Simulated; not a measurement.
# Be4SiNi (F-43m): test of the smearing width, by script

How much does the smearing width move the energy of Be4SiNi (F-43m)? The task is a test of the smearing width, for Be4SiNi (F-43m).

All numbers are computed with the Python package of the program. Level of theory: DFT LDA, plane waves, PAW.

## (1) Starting point

The structure is cubic, space group F-43m (No. 216). Conventional cell: a = 5.940 Å, b = 5.940 Å, c = 5.940 Å, α = 90.00°, β = 90.00°, γ = 90.00°. Around Be (site symmetry 3m) lie 6 Be at 2.09 to 2.11 Å and 3 Ni at 2.46 Å and 3 Si at 2.46 Å. Around Si (site symmetry -43m) lie 12 Be at 2.46 Å and 4 Ni at 2.57 Å. Ni (site symmetry -43m) has 12 Be at 2.46 Å and 4 Si at 2.57 Å as nearest neighbours.

No structure file is read: the coordinates are typed or built in the script.

## (2) The code

smear_be4sini.py

```python
import dft as az
from tabulate import tabulate

crystal = (
    az.Lattice.fcc(5.939704)
    .space_group(216)
    .atom("Be", (0.375584, 0.124416, 0.875584))
    .atom("Si", (0.0, 0.0, 0.0))
    .atom("Ni", (0.25, 0.25, 0.25))
    .primitive()
    .moments(Ni=1.0)
)

calc = crystal.calculation().functional("LDA").spin("collinear").kpoints(6)

rows = []
for value in [0.3, 0.2, 0.1, 0.05]:
    summary = calc.occupations("gaussian", width=value).run(threads=1).report
    rows.append((value, summary["free_energy_ev"] / len(summary["lattice"]["sites"]), summary["n_iterations"], summary["magnetization_mub"], summary["n_kpoints"]))

print(tabulate(rows, headers=["width (eV)", "F/atom (eV)", "iterations", "moment (muB)", "k-points"], floatfmt=".4f", tablefmt="github"))

for row in rows[:-1]:
    shift = 1000 * (row[1] - rows[-1][1])
    print(f"{row[0]}: {shift:+.2f} meV/atom" + ("  (within 1 meV)" if abs(shift) < 1 else ""))
```

## (3) What the engine is handed

The package turns the script's settings into the engine's input (first run):

```yaml
crystal:
  lattice:
    bravais: fcc
    a: 5.939704
  space_group: 216
  atoms:
    - { symbol: Be, position: [0.375584, 0.124416, 0.875584] }
    - { symbol: Si, position: [0.0, 0.0, 0.0] }
    - { symbol: Ni, position: [0.25, 0.25, 0.25] }
  reduce_to_primitive: true
kpoints:
  mp_grid:
    grid: [6, 6, 6]
hamiltonian:
  xc: lda
magnetization:
  spin_polarized: true
  per_species:
    Ni: 1.0
scf:
  occupations:
    method: gaussian
    width: 0.3
```

## (4) The run

Started as:

```console
python smear_be4sini.py
```

Log:

```text
DeckWarning: basis.ecutwfc = 420 eV, auto-derived from the records' recommended cutoffs: set by Be (normal level)
RunWarning: the starting moments were not kept: the SCF closed with an absolute magnetisation of 8.9e-7 μB, where they sum to 1 μB in size (1 site). That is at most 0.1 of that sum. Measured as dr2_m measures the in/out step, that magnetisation stands 4.4e-13 eV from none, at or under the dr2_threshold of 1.0e-7 eV: [...]
|   width (eV) |   F/atom (eV) |   iterations |   moment (muB) |   k-points |
|--------------|---------------|--------------|----------------|------------|
|       0.3000 |    -1122.6362 |           11 |         0.0000 |         16 |
|       0.2000 |    -1122.6310 |           10 |         0.0000 |         16 |
|       0.1000 |    -1122.6271 |           12 |        -0.0000 |         16 |
|       0.0500 |    -1122.6258 |           13 |        -0.0000 |         16 |
0.3: -10.37 meV/atom
0.2: -5.16 meV/atom
0.1: -1.29 meV/atom
```

(Warnings from the package without file and line, shortened, repeats left out.)

It took 20 s on 1 thread of Arm Neoverse V1, shared host; peak memory 0.4 GiB.

## (5) What changed from run to run

The engine's inputs for the other runs:

Run 2, against run 1:

```diff
@@ -23 +23 @@
-    width: 0.3
+    width: 0.2
```

Run 3, against run 1:

```diff
@@ -23 +23 @@
-    width: 0.3
+    width: 0.1
```

Run 4, against run 1:

```diff
@@ -23 +23 @@
-    width: 0.3
+    width: 0.05
```

## (6) Run by run

The 4 runs, in the order started:

| run | width (eV) | energy from run 4 (meV/atom) | the same at zero width (meV/atom) | SCF cycles | CPU time (s) |
| --- | --- | --- | --- | --- | --- |
| 1 | 0.3 | -10.37 | -2.32 | 11 | 4.7 |
| 2 | 0.2 | -5.16 | -1.06 | 10 | 4.3 |
| 3 | 0.1 | -1.29 | -0.30 | 12 | 4.9 |
| 4 | 0.05 | 0.00 | 0.00 | 13 | 5 |

Energies are free energies F = E - TS of the smeared occupations. 

## (7) Results

| quantity | value |
| --- | --- |
| runs compared | 4 |
| last run but one, from the last | -1.29 meV/atom |
| within 5 meV/atom of the last run from | 0.1 |

What this shows: Going from 0.05 to 0.3 eV changes F by -10.4 meV an atom. What to keep in mind:
- The SCF didn't keep the moments it started from (some shrank, vanished or turned); what is printed is the state reached.
- The mesh is modest for a metal, so energies can be off by several to tens of meV an atom and pressures by half a GPa or more; differences at equal mesh fare better.
- The overall sign of a collinear moment is arbitrary, and semilocal functionals can give small moments to compounds that are paramagnetic.
- The free energy holds a sizeable smearing term, which stands for no physical temperature.
- The narrowest width needs the finest mesh, so the last row is no converged reference.
- This cell is a computed structure, which may not be the phase found in nature. The starting moments were not kept in at least one run, so it stands on a weaker or other magnetic state than the one typed.
